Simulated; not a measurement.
# LiGa2AuS4: one candidate of a structure search, part 2 of 4

Aim: relax a trial structure of LiGa2AuS4 and see where it ends.

DFT PBE, scalar-relativistic, plane waves, PAW.

## Step 4: A loose first relaxation

Contents of input.yaml:

```yaml
crystal:
  lattice:
    - [4.3772602, 0.0, 0.0]
    - [0.0, 4.3772602, 0.0]
    - [0.0, 0.0, 8.46627533]
  atoms:
    - { symbol: Li, position: [0.0, 0.0, 0.0] }
    - { symbol: Ga, position: [0.5, 0.5, 0.767977] }
    - { symbol: Ga, position: [0.5, 0.5, 0.232023] }
    - { symbol: S, position: [0.0, 0.5, 0.0] }
    - { symbol: S, position: [0.5, 0.0, 0.0] }
    - { symbol: S, position: [0.0, 0.0, 0.72467101] }
    - { symbol: S, position: [0.0, 0.0, 0.27532899] }
    - { symbol: Au, position: [0.0, 0.0, 0.5] }
basis:
  ecutwfc: 420
kpoints:
  mp_grid: { grid: [4, 4, 2] }
hamiltonian:
  xc: pbe
scf:
  occupations: { method: gaussian, width: 0.1 }
  lower_state_search: "off"
output:
  forces: true
  stress: true
  eigenvalues: true
relax:
  adjacent_minimum: "off"
  f_tol: 0.04
  max_steps: 70
  cell: { stress_tol: 0.4 }
```

Command:

```console
$ dft run input.yaml --threads 1 --pin off --max-ram 2560MiB --backend cpu --events-out ev --progress --plain --runs-dir out
```

The log of the run:

```text
Warning: RAYON_NUM_THREADS=1 ignored (pool sized by the plan → 1); use --threads N
Engine: dft, aarch64-unknown-linux-gnu
Pseudopotentials: kind: paw
Pseudopotential: Li, paw, valence charge 3, recommended cutoff 420 eV (normal), Li.paw
Pseudopotential: Ga, paw, valence charge 13, recommended cutoff 420 eV (normal), Ga.paw
Pseudopotential: S, paw, valence charge 6, recommended cutoff 420 eV (normal), S.paw
Pseudopotential: Au, paw, valence charge 19, recommended cutoff 420 eV (normal), Au.paw
Functional definition: PBE
  parameter kappa = 0.804
  parameter beta = 0.06672455060314922
  exchange = pbe_x(kappa = kappa, mu = beta*pi^2/3)
  correlation = pbe_c(beta = beta)
Crystal: 8 atoms, lattice volume = 162.217 Å³
Basis set: ecut = 420 eV, 3197 PW (Γ), exchange–correlation on 60×60×120 points (8 copies of the dense FFT grid, shifted against one another)
Bands: 44, of which v1, the nominal top of the filled ones, is band 36 counted from 1 (35 counted from 0)
Symmetry: 16 space group operations
Space group: P4/mmm (ITA 123), of the structure as read, at distance tolerance 5.5e-5 Å
k-points: 12 of 32
Non-local potential: Li, projectors of the file, l = 0: 3, l = 1: 2, l = 2: 1
Non-local potential: Ga, projectors of the file, l = 0: 2, l = 1: 2, l = 2: 3, l = 3: 1
Non-local potential: S, projectors of the file, l = 0: 2, l = 1: 2, l = 2: 2
Non-local potential: Au, projectors of the file, l = 0: 3, l = 1: 2, l = 2: 2, l = 3: 1
PAW form: soft (Blöchl's): semilocal exchange-correlation on the pseudo side does not see the compensation charge
PAW one-centre angular grid: Li, 110 points (default); XC on 64 Gauss nodes
PAW one-centre angular grid: Ga, 590 points (default); XC on 64 Gauss nodes
PAW one-centre angular grid: S, 110 points (default); XC on 64 Gauss nodes
PAW one-centre angular grid: Au, 590 points (default); XC on 64 Gauss nodes
Initial density: superposition of atomic densities (neutral atoms: chi_scale 0, normalization atom), corrected by the library's trained network
Initial wavefunctions: pseudopotential atomic-orbital guess
Functional: x = pbe(κ = 0.804, μ = 0.2195149727645171), c = pbe(β = 0.06672455060314922)
SCF iter   1: F=—  HF=-24524.242892 eV  |F-HF|=—  |Δ(HF+E_count)|=         —  Δρ=1.04e-2  dr2=5.22e-1  ethr=1.77e-3  ⟨swp⟩=6.2  Hψ=2203  notcnv=0  defer=3
preconditioner: auto → LDOS  [metal: Δε(μ)=0.067 eV  Ē_g=11.511 eV  σ=0.100 eV  W_gap=0.36  n_scr=38 (ndim 8)  ℏωp=23.0 eV  f_vac=0.039  D(μ)=3.81/eV (n_scr^D=20)  β→1.0]
SCF iter   2: F=—  HF=-24524.195735 eV  |F-HF|=—  |Δ(HF+E_count)|=   4.72e-2  Δρ=9.02e-3  dr2=2.24e-1  ethr=7.25e-4  ⟨swp⟩=2.8  Hψ=983  notcnv=0  defer=28
SCF iter   3: F=—  HF=-24524.167590 eV  |F-HF|=—  |Δ(HF+E_count)|=   2.81e-2  Δρ=1.87e-3  dr2=1.46e-2  ethr=3.12e-4  ⟨swp⟩=2.5  Hψ=810  notcnv=0  defer=28
SCF iter   4: F=—  HF=-24524.165417 eV  |F-HF|=—  |Δ(HF+E_count)|=   2.17e-3  Δρ=7.44e-4  dr2=1.95e-3  ethr=2.03e-5  ⟨swp⟩=2.1  Hψ=709  notcnv=0  defer=23
SCF iter   5: F=—  HF=-24524.165241 eV  |F-HF|=—  |Δ(HF+E_count)|=   1.76e-4  Δρ=3.97e-4  dr2=6.20e-4  ethr=2.72e-6  ⟨swp⟩=2.4  Hψ=838  notcnv=0  defer=23
SCF iter   6: F=—  HF=-24524.165142 eV  |F-HF|=—  |Δ(HF+E_count)|=   9.82e-5  Δρ=1.35e-4  dr2=2.20e-5  ethr=8.61e-7  ⟨swp⟩=2.0  Hψ=838  notcnv=0  defer=23
SCF iter   7: F=—  HF=-24524.165504 eV  |F-HF|=—  |Δ(HF+E_count)|=   3.61e-4  Δρ=3.51e-5  dr2=2.33e-6  ethr=3.05e-8  ⟨swp⟩=2.0  Hψ=883  notcnv=0  defer=22
SCF iter   8: F=—  HF=-24524.165504 eV  |F-HF|=—  |Δ(HF+E_count)|=   8.18e-9  Δρ=1.14e-5  dr2=1.75e-7  ethr=3.24e-9  ⟨swp⟩=2.0  Hψ=849  notcnv=0  defer=22
SCF iter   9: F=-24524.165504 eV  HF=-24524.165504 eV  |F-HF|=9.40e-9  |Δ(HF+E_count)|=   1.29e-7  Δρ=2.25e-6  dr2=1.78e-8  ethr=1.39e-10  ⟨swp⟩=9.1  Hψ=2195  notcnv=0
SCF 1 converged in 9 iterations: F = -24524.165504 eV  dr2 = 1.78e-8
relax step   1: F+E_penalty+E_count = -24524.16550389 eV  Δ(F+E_penalty+E_count) = +0.000e0 eV  max|allowed force component| = 1.075e1 eV/Å  Δτ_max = 0.0000 Å  P = +18.185 GPa  Ω = 162.217 Å³  (9 SCF iters, dr2 threshold 1.00e-7 eV, accepted)
Crystal: 8 atoms, lattice volume = 173.557 Å³
Basis set: ecut = 420 eV, 3429 PW (Γ), exchange–correlation on 60×60×120 points (8 copies of the dense FFT grid, shifted against one another)
Initial density: handed on by an earlier stage of this run
Initial wavefunctions: those handed on with the density
SCF iter   1: F=—  HF=-24527.346056 eV  |F-HF|=—  |Δ(HF+E_count)|=         —  Δρ=2.74e-2  dr2=4.49e0  ethr=3.10e-3  ⟨swp⟩=7.8  Hψ=2131  notcnv=0
preconditioner: auto → LDOS  [metal: Δε(μ)=0.076 eV  Ē_g=11.008 eV  σ=0.100 eV  W_gap=0.39  n_scr=38 (ndim 8)  ℏωp=22.2 eV  f_vac=0.067  D(μ)=6.77/eV (n_scr^D=54)  β→1.0]
SCF iter   2: F=—  HF=-24526.911608 eV  |F-HF|=—  |Δ(HF+E_count)|=   4.34e-1  Δρ=1.31e-2  dr2=2.42e-1  ethr=3.10e-3  ⟨swp⟩=2.6  Hψ=880  notcnv=0  defer=25
SCF iter   3: F=—  HF=-24526.863238 eV  |F-HF|=—  |Δ(HF+E_count)|=   4.84e-2  Δρ=6.79e-3  dr2=1.21e-1  ethr=3.36e-4  ⟨swp⟩=2.1  Hψ=1102  notcnv=0  defer=28
SCF iter   4: F=—  HF=-24526.844711 eV  |F-HF|=—  |Δ(HF+E_count)|=   1.85e-2  Δρ=2.59e-3  dr2=2.00e-2  ethr=1.69e-4  ⟨swp⟩=2.1  Hψ=806  notcnv=0  defer=26
SCF iter   5: F=—  HF=-24526.842479 eV  |F-HF|=—  |Δ(HF+E_count)|=   2.23e-3  Δρ=4.79e-4  dr2=5.85e-4  ethr=2.78e-5  ⟨swp⟩=2.8  Hψ=906  notcnv=0  defer=26
SCF iter   6: F=—  HF=-24526.842501 eV  |F-HF|=—  |Δ(HF+E_count)|=   2.17e-5  Δρ=1.61e-4  dr2=7.41e-5  ethr=8.12e-7  ⟨swp⟩=2.3  Hψ=828  notcnv=0  defer=26
SCF iter   7: F=—  HF=-24526.842507 eV  |F-HF|=—  |Δ(HF+E_count)|=   6.21e-6  Δρ=7.53e-5  dr2=2.62e-5  ethr=1.03e-7  ⟨swp⟩=1.9  Hψ=675  notcnv=0  defer=26
SCF iter   8: F=—  HF=-24526.842506 eV  |F-HF|=—  |Δ(HF+E_count)|=   1.40e-6  Δρ=3.17e-5  dr2=4.17e-6  ethr=3.64e-8  ⟨swp⟩=1.3  Hψ=517  notcnv=0  defer=26
SCF iter   9: F=-24526.842504 eV  HF=-24526.842505 eV  |F-HF|=3.31e-7  |Δ(HF+E_count)|=   8.19e-7  Δρ=1.17e-5  dr2=4.36e-7  ethr=1.11e-9  ⟨swp⟩=10.8  Hψ=2493  notcnv=0
SCF 2 converged in 9 iterations: F = -24526.842504 eV  dr2 = 4.36e-7
relax step   2: F+E_penalty+E_count = -24526.84250450 eV  Δ(F+E_penalty+E_count) = -2.677e0 eV  max|allowed force component| = 7.962e-1 eV/Å  Δτ_max = 0.1913 Å  P = +2.995 GPa  Ω = 173.557 Å³  energy of the carried Pulay correction = -1.648e-3 eV  (9 SCF iters, dr2 threshold 8.00e-7 eV, accepted)
Crystal: 8 atoms, lattice volume = 183.015 Å³
Basis set: ecut = 420 eV, 3607 PW (Γ), exchange–correlation on 60×60×120 points (8 copies of the dense FFT grid, shifted against one another)
iter 1 solved again at ethr=1.17e-3 eV; its pass at ethr=3.10e-3 eV (dr2=8.43e-1 eV) is discarded
SCF iter   1: F=—  HF=-24527.436041 eV  |F-HF|=—  |Δ(HF+E_count)|=         —  Δρ=1.78e-2  dr2=8.50e-1  ethr=1.17e-3  ⟨swp⟩=1.2  Hψ=2481  notcnv=0
preconditioner: auto → LDOS  [metal: Δε(μ)=0.043 eV  Ē_g=11.089 eV  σ=0.100 eV  W_gap=0.24  n_scr=38 (ndim 8)  ℏωp=21.6 eV  f_vac=0.096  D(μ)=8.81/eV (n_scr^D=76)  β→1.0]
SCF iter   2: F=—  HF=-24527.342079 eV  |F-HF|=—  |Δ(HF+E_count)|=   9.40e-2  Δρ=9.85e-3  dr2=2.50e-1  ethr=1.17e-3  ⟨swp⟩=3.3  Hψ=1083  notcnv=0
SCF iter   3: F=—  HF=-24527.266843 eV  |F-HF|=—  |Δ(HF+E_count)|=   7.52e-2  Δρ=2.90e-3  dr2=4.11e-2  ethr=3.48e-4  ⟨swp⟩=3.0  Hψ=1089  notcnv=0  defer=18
SCF iter   4: F=—  HF=-24527.263096 eV  |F-HF|=—  |Δ(HF+E_count)|=   3.75e-3  Δρ=1.50e-3  dr2=1.22e-2  ethr=5.71e-5  ⟨swp⟩=2.0  Hψ=710  notcnv=0  defer=18
SCF iter   5: F=—  HF=-24527.260631 eV  |F-HF|=—  |Δ(HF+E_count)|=   2.46e-3  Δρ=5.78e-4  dr2=1.88e-3  ethr=1.69e-5  ⟨swp⟩=2.0  Hψ=796  notcnv=0  defer=18
SCF iter   6: F=—  HF=-24527.260449 eV  |F-HF|=—  |Δ(HF+E_count)|=   1.82e-4  Δρ=1.36e-4  dr2=4.91e-5  ethr=2.62e-6  ⟨swp⟩=2.2  Hψ=674  notcnv=0  defer=18
SCF iter   7: F=—  HF=-24527.260380 eV  |F-HF|=—  |Δ(HF+E_count)|=   6.86e-5  Δρ=6.74e-5  dr2=1.70e-5  ethr=6.82e-8  ⟨swp⟩=2.0  Hψ=915  notcnv=0  defer=18
SCF iter   8: F=—  HF=-24527.260379 eV  |F-HF|=—  |Δ(HF+E_count)|=   1.51e-6  Δρ=3.07e-5  dr2=4.11e-6  ethr=2.36e-8  ⟨swp⟩=2.3  Hψ=766  notcnv=0  defer=18
SCF iter   9: F=-24527.260378 eV  HF=-24527.260378 eV  |F-HF|=5.39e-7  |Δ(HF+E_count)|=   5.97e-7  Δρ=1.20e-5  dr2=6.41e-7  ethr=1.11e-9  ⟨swp⟩=9.5  Hψ=2392  notcnv=0
SCF 3 converged in 9 iterations: F = -24527.260378 eV  dr2 = 6.41e-7
relax step   3: F+E_penalty+E_count = -24527.26037781 eV  Δ(F+E_penalty+E_count) = -4.179e-1 eV  max|allowed force component| = 5.441e-1 eV/Å  Δτ_max = 0.1951 Å  P = +1.180 GPa  Ω = 183.015 Å³  energy of the carried Pulay correction = -2.941e-3 eV  (9 SCF iters, dr2 threshold 8.00e-7 eV, accepted)
[... 14 lines left out ...]
relax step   4: F+E_penalty+E_count = -24527.52200248 eV  Δ(F+E_penalty+E_count) = -2.616e-1 eV  max|allowed force component| = 3.913e-1 eV/Å  Δτ_max = 0.1976 Å  P = +1.075 GPa  Ω = 187.834 Å³  energy of the carried Pulay correction = -3.573e-3 eV  (9 SCF iters, dr2 threshold 8.00e-7 eV, accepted)
[... 15 lines left out ...]
relax step   5: F+E_penalty+E_count = -24527.65881984 eV  Δ(F+E_penalty+E_count) = -1.368e-1 eV  max|allowed force component| = 1.530e-1 eV/Å  Δτ_max = 0.1927 Å  P = +1.120 GPa  Ω = 194.073 Å³  energy of the carried Pulay correction = -4.366e-3 eV  (9 SCF iters, dr2 threshold 8.00e-7 eV, accepted)
[... 14 lines left out ...]
relax step   6: F+E_penalty+E_count = -24527.68390520 eV  Δ(F+E_penalty+E_count) = -2.509e-2 eV  max|allowed force component| = 1.026e-1 eV/Å  Δτ_max = 0.0348 Å  P = -0.370 GPa  Ω = 202.437 Å³  energy of the carried Pulay correction = -5.387e-3 eV  (9 SCF iters, dr2 threshold 8.00e-7 eV, accepted)
[... 13 lines left out ...]
relax step   7: F+E_penalty+E_count = -24527.68650622 eV  Δ(F+E_penalty+E_count) = -2.601e-3 eV  max|allowed force component| = 5.785e-2 eV/Å  Δτ_max = 0.0091 Å  P = +0.007 GPa  Ω = 200.442 Å³  energy of the carried Pulay correction = -5.147e-3 eV  (8 SCF iters, dr2 threshold 6.57e-7 eV, accepted)
[... 10 lines left out ...]
relax step   8: F+E_penalty+E_count = -24527.68717171 eV  Δ(F+E_penalty+E_count) = -6.655e-4 eV  max|allowed force component| = 8.894e-3 eV/Å  Δτ_max = 0.0025 Å  P = -0.004 GPa  Ω = 200.102 Å³  energy of the carried Pulay correction = -5.106e-3 eV  (6 SCF iters, dr2 threshold 2.09e-7 eV, accepted)
Basis set: ecut = 420 eV, 3913 PW (Γ), exchange–correlation on 64×64×144 points (8 copies of the dense FFT grid, shifted against one another)
Initial wavefunctions: pseudopotential atomic-orbital guess (no wavefunctions were taken with the density)
iter 1 solved again at ethr=3.72e-7 eV; its pass at ethr=3.10e-3 eV (dr2=2.68e-4 eV) is discarded
SCF iter   1: F=—  HF=-24527.635107 eV  |F-HF|=—  |Δ(HF+E_count)|=         —  Δρ=1.71e-3  dr2=1.99e-4  ethr=3.72e-7  ⟨swp⟩=3.0  Hψ=3312  notcnv=0
preconditioner: auto → LDOS  [metal: Δε(μ)=0.088 eV  Ē_g=11.129 eV  σ=0.100 eV  W_gap=0.46  n_scr=38 (ndim 8)  ℏωp=20.7 eV  f_vac=0.145  D(μ)=7.49/eV (n_scr^D=54)  β→1.0]
SCF iter   2: F=—  HF=-24527.702481 eV  |F-HF|=—  |Δ(HF+E_count)|=   6.74e-2  Δρ=1.71e-4  dr2=6.36e-5  ethr=2.77e-7  ⟨swp⟩=3.0  Hψ=1054  notcnv=0
SCF iter   3: F=—  HF=-24527.702544 eV  |F-HF|=—  |Δ(HF+E_count)|=   6.27e-5  Δρ=1.10e-4  dr2=1.92e-5  ethr=8.83e-8  ⟨swp⟩=2.0  Hψ=903  notcnv=0
SCF iter   4: F=—  HF=-24527.702690 eV  |F-HF|=—  |Δ(HF+E_count)|=   1.46e-4  Δρ=3.64e-5  dr2=3.32e-6  ethr=2.67e-8  ⟨swp⟩=2.0  Hψ=878  notcnv=0
SCF iter   5: F=—  HF=-24527.702825 eV  |F-HF|=—  |Δ(HF+E_count)|=   1.35e-4  Δρ=1.34e-5  dr2=8.95e-7  ethr=4.61e-9  ⟨swp⟩=2.1  Hψ=738  notcnv=0
SCF iter   6: F=—  HF=-24527.702826 eV  |F-HF|=—  |Δ(HF+E_count)|=   3.13e-7  Δρ=7.55e-6  dr2=1.94e-7  ethr=1.24e-9  ⟨swp⟩=2.0  Hψ=881  notcnv=0
SCF iter   7: F=—  HF=-24527.702826 eV  |F-HF|=—  |Δ(HF+E_count)|=   3.39e-9  Δρ=3.31e-6  dr2=4.62e-8  ethr=2.70e-10  ⟨swp⟩=1.9  Hψ=552  notcnv=0
SCF iter   8: F=—  HF=-24527.702826 eV  |F-HF|=—  |Δ(HF+E_count)|=   4.05e-9  Δρ=1.48e-6  dr2=6.07e-9  ethr=6.42e-11  ⟨swp⟩=2.0  Hψ=675  notcnv=0
SCF iter   9: F=-24527.702826 eV  HF=-24527.702826 eV  |F-HF|=3.64e-11  |Δ(HF+E_count)|=   1.29e-9  Δρ=3.56e-7  dr2=5.07e-10  ethr=7.11e-12  ⟨swp⟩=4.1  Hψ=1677  notcnv=0
the search or the solves at the SCF's close seem to have found levels that the self-consistency loop had missed (the run counts 2). By its estimate they hold under 1e-12 electrons; where the run keeps them, the occupations were computed again with them
SCF 9 converged in 9 iterations: F = -24527.702826 eV  dr2 = 5.07e-10
relax step   9: F+E_penalty+E_count = -24527.70282553 eV  Δ(F+E_penalty+E_count) = -1.565e-2 eV  max|allowed force component| = 1.921e-3 eV/Å  Δτ_max = 0.0000 Å  P = +0.128 GPa  Ω = 200.102 Å³  stress off target by 3.46e-1 GPa  SCF on the basis re-selected at this cell (its energy is not comparable with the rows above)  (9 SCF iters)
basis re-selected at this cell: Δ(F+E_penalty+E_count) = -1.565e-2 eV, ΔP = +0.132 GPa vs the last step (what re-selecting the basis moved, of the pressure what is left beyond the Pulay correction that the steps carried, after the strain that the cell walked since its last selection, with what the two solves' SCF thresholds leave and, on support functions, any second-order correction that the steps lacked; it is no measure of the basis error at this ecutwfc). The dense FFT grid was sized anew with the basis: this SCF ran on 32×32×72 points, the steps before it on 30×30×60, so part of this shift can come from that change (see relax.cell in the input reference). This SCF's stress stands 3.46e-1 GPa from its target on what of the cell is left free (relax.cell.stress_tol is 4.00e-1 GPa) and its largest allowed force component is 1.92e-3 eV/Å (relax.f_tol is 4.00e-2 eV/Å): within both
SCF converged after 9 iterations
Free energy (F): -24527.702826 eV
Harris-Foulkes:  -24527.702826 eV  (|F-HF|=3.64e-11)
Internal energy: -24527.665434 eV  (E = F + TS)
E sigma→0 (E₀):  -24527.684130 eV
Entropy (-TS):   -0.037392 eV (-4.674 meV/atom)
Fermi energy:    4.109668 eV
--- Per-component energies (eV) ---
  E_band       = -819.829360
  E_kinetic    = 1274.507530
  E_local      = -8938.016119  (includes V_loc(G=0)·N_el)
  E_nonlocal   = 1000.630364
  E_hartree    = 3899.156643
  E_xc         = -759.981372
  E_vxc        = -746.672979  (∫ρ·V_xc dr)
  E_paw        = -16101.225816  (= ΣΔE_a)
  E_vpaw       = -1208.592343  (= ΣTr[D̂ρ^β])
  E_aug_tail   = 0.001244  (compensation charges beyond the density's cutoff)
  E_ewald      = -4902.737908
  E_smearing   = -0.037392  (= −TS)
  E_closure    = 0.000000  (closes the sum)
  Σ components = -24527.702826   (vs F -24527.702826, Δ=0.00e0)
--- Forces (eV/Å), atoms counted from 1 ---
  atom   1  Li    -0.00000000    -0.00000000     0.00000000
  atom   2  Ga     0.00000000     0.00000000    -0.00129737
  atom   3  Ga     0.00000000     0.00000000     0.00129737
  atom   4  S      0.00000000    -0.00000000     0.00000000
  atom   5  S     -0.00000000     0.00000000     0.00000000
  atom   6  S      0.00000000     0.00000000     0.00192058
  atom   7  S      0.00000000     0.00000000    -0.00192058
  atom   8  Au     0.00000000     0.00000000     0.00000000
  max |Σ_I F_I| component: 3.94e-31 eV/Å
--- Stress (GPa, compression-positive) ---
        0.018831       0.000000       0.000000
        0.000000       0.018831       0.000000
        0.000000       0.000000       0.346078
  P = ⅓ Tr σ = 0.1279 GPa (1.279 kbar)
--- Band table (eV; the first three rows and the last of 12) ---
  k-point 0: bands = ["-100.8902", "-52.7772", "-52.0692", "-52.0692", "-40.0767", "-10.3969", "-10.3583", "-10.3583", "-10.3392", "-10.2882", "-10.2882", "-10.2820", "-10.2746", "-10.2656", "-10.2578", "-9.2203", "-8.1383", "-7.6101", "-6.7287", "-1.2757", "-1.2522", "-0.2001", "-0.2001", "-0.0917", "-0.0917", "0.8170", "1.2607", "1.4156", "1.8678", "2.2792", "2.8690", "2.8690", "2.9898", "3.5552", "3.5552", "3.6426", "3.6426", "4.7815", "5.4975", "7.9082", "7.9082", "8.7773", "9.8555", "10.7516"]
  k-point 1: bands = ["-100.8902", "-52.7772", "-52.0692", "-52.0692", "-40.0767", "-10.3968", "-10.3583", "-10.3583", "-10.3392", "-10.2882", "-10.2882", "-10.2820", "-10.2748", "-10.2656", "-10.2578", "-9.1700", "-8.3613", "-7.3897", "-6.7287", "-2.1442", "-0.3425", "-0.3425", "-0.0753", "0.1050", "0.1050", "0.7755", "1.2600", "1.4156", "1.7655", "2.0639", "2.5693", "2.5693", "2.9915", "3.4183", "3.4183", "4.1518", "4.1518", "4.6633", "5.5135", "7.6503", "7.6503", "8.6896", "10.2398", "10.7487"]
  k-point 2: bands = ["-100.8902", "-52.7772", "-52.0693", "-52.0692", "-40.0766", "-10.3964", "-10.3936", "-10.3578", "-10.3247", "-10.2900", "-10.2881", "-10.2791", "-10.2716", "-10.2673", "-10.2588", "-8.9474", "-8.1207", "-7.5655", "-7.1102", "-1.2788", "-1.1802", "-0.9347", "-0.0890", "-0.0790", "0.1481", "1.2988", "1.3919", "1.5627", "1.8226", "1.9579", "2.3765", "2.4939", "2.7528", "3.1866", "3.7800", "3.9498", "4.0549", "4.7042", "6.6435", "7.5966", "8.1222", "8.7227", "9.3742", "9.5139"]
  k-point 11: bands = ["-100.8902", "-52.7772", "-52.0693", "-52.0693", "-40.0764", "-10.4161", "-10.4161", "-10.3939", "-10.2907", "-10.2907", "-10.2812", "-10.2768", "-10.2673", "-10.2671", "-10.2668", "-8.2370", "-7.7840", "-7.7840", "-7.4500", "-3.5191", "-1.2862", "-0.2188", "-0.2188", "-0.0094", "0.5573", "0.6797", "0.6797", "1.3293", "1.4786", "2.5987", "2.9257", "3.2614", "3.2614", "3.3239", "3.3239", "3.7410", "4.3084", "4.6636", "8.4101", "8.4884", "8.7446", "8.7446", "9.1646", "9.1646"]
--- Relaxed structure (8 steps of the walk, 8 accepted, 1 SCFs on fresh bases) ---
  F+E_penalty+E_count = -24527.70282553 eV   max|allowed force component| = 1.921e-3 eV/Å   (the final SCF, on the basis selected at the relaxed cell)
  cell:  # Å, volume = 200.1024 Å³
    - [4.562173436106417, -1.2366129715944221e-33, 0.0]
    - [-1.2366129715944221e-33, 4.562173436106417, 0.0]
    - [0.0, 0.0, 9.614103701218326]
  atoms:
    - { symbol: Li, position: [-3.359076880516607e-34, 3.603883129459633e-36, -4.097961401821803e-19] }
    - { symbol: Ga, position: [0.5, 0.5, 0.8463170919024785] }
    - { symbol: Ga, position: [0.5, 0.5, 0.15368290809752178] }
    - { symbol: S, position: [1.4648630174796129e-34, 0.5, -4.097961401821803e-19] }
    - { symbol: S, position: [0.5, -4.7785019676307535e-35, -4.097961401821803e-19] }
    - { symbol: S, position: [1.2213457878377355e-35, 1.0006012325161394e-35, 0.7284496602470977] }
    - { symbol: S, position: [-6.753386955264593e-35, 1.0006012325161394e-35, 0.27155033975290255] }
    - { symbol: Au, position: [6.214147214284344e-35, 1.5376926079944753e-35, 0.5] }
```

Run time: 2.1 min. Hardware: 1 thread of Arm Neoverse N1, shared host; peak memory 0.49 GiB.

The steps of the relaxation:

| step | energy from step 1 (eV/cell) | largest force component (eV/Å) | pressure (GPa) | volume (Å³) |
| --- | --- | --- | --- | --- |
| 1 | 0.0000 | 10.7494 | 18.18 | 162.22 |
| 2 | -2.6770 | 0.7962 | 2.99 | 173.56 |
| 3 | -3.0949 | 0.5441 | 1.18 | 183.02 |
| 4 | -3.3565 | 0.3913 | 1.08 | 187.83 |
| 5 | -3.4933 | 0.1530 | 1.12 | 194.07 |
| 6 | -3.5184 | 0.1026 | -0.37 | 202.44 |
| 7 | -3.5210 | 0.0579 | 0.01 | 200.44 |
| 8 | -3.5217 | 0.0089 | 0.00 | 200.10 |
| 9 | -3.5373 | 0.0019 | 0.13 | 200.10 |

Step 1 is the start. Step 9 repeats the geometry before it on a plane-wave basis chosen anew for that cell, so its energy need not be comparable with the rows above.

|  | before | after | change |
| --- | --- | --- | --- |
| a (Å) | 4.377 | 4.562 | +4.2 % |
| b (Å) | 4.377 | 4.562 | +4.2 % |
| c (Å) | 8.466 | 9.614 | +13.6 % |
| volume (Å³/atom) | 20.28 | 25.01 | +23.4 % |
| shortest distance (Å) | 1.902 | 2.196 | +15.5 % |
| space group (0.01 Å) | P4/mmm | P4/mmm | same |

The run keeps the 16 symmetry operations of the start, so it could not have lowered the symmetry.

[end of part 2 of 4]
